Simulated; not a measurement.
Program: an electronic-structure code.

Input file:

```yaml
crystal:
  lattice:
    - [0.0, 5.285939, 5.285939]
    - [5.285939, 0.0, 5.285939]
    - [5.285939, 5.285939, 0.0]
  atoms:
    - { symbol: Nb, position: [0.6258415, 0.1258415, 0.8741585] }
    - { symbol: Nb, position: [0.8741585, 0.1258415, 0.3741585] }
    - { symbol: Nb, position: [0.8741585, 0.6258415, 0.1258415] }
    - { symbol: Nb, position: [0.3741585, 0.8741585, 0.1258415] }
    - { symbol: Nb, position: [0.1258415, 0.8741585, 0.6258415] }
    - { symbol: Nb, position: [0.1258415, 0.3741585, 0.8741585] }
    - { symbol: Pd, position: [0.25, 0.25, 0.25] }
    - { symbol: Pt, position: [0.0, 0.0, 0.0] }
    - { symbol: Nb, position: [0.1258415, 0.6258415, 0.3741585] }
    - { symbol: Nb, position: [0.3741585, 0.6258415, 0.8741585] }
    - { symbol: Nb, position: [0.3741585, 0.1258415, 0.6258415] }
    - { symbol: Nb, position: [0.8741585, 0.3741585, 0.6258415] }
    - { symbol: Nb, position: [0.6258415, 0.3741585, 0.1258415] }
    - { symbol: Nb, position: [0.6258415, 0.8741585, 0.3741585] }
    - { symbol: Pd, position: [0.75, 0.75, 0.75] }
    - { symbol: Pt, position: [0.5, 0.5, 0.5] }
basis:
  ecutwfc: 420.0
kpoints:
  mp_grid: { grid: [3, 3, 3] }
hamiltonian:
  xc: pbe
scf:
  occupations: { method: fermi_dirac, width: 0.24 }
  lower_state_search: "off"
  max_iter: 59
md:
  timestep: 3
  n_steps: 25
  ensemble: nvt_langevin
  temperature: 300.0
  initial_velocities: maxwell_boltzmann
  seed: 911038
  friction: 0.02
  temperature_schedule: [{ n_steps: 500, end_temperature: 100.0 }]
```

Command:

```bash
$ dft run input.yaml --threads 4 --pin off --max-ram 10240MiB --backend cpu --events-out ev --progress --plain --runs-dir out
```

Task: What happens when this is run?

Result: The input was rejected before any iteration.

```
Error: invalid value for `md.temperature_schedule`: takes 500 steps (the sum of its n_steps), more than the run's md.n_steps: 25 — raise that, or shorten the schedule
```

The PBE dynamics run behind this (16 atoms in its input) lasted 0.14 s of wall time on 4 threads of Intel Xeon Platinum 8488C (Sapphire Rapids), with a peak memory of 0.11 GiB. The host was shared, and the program was a development build.
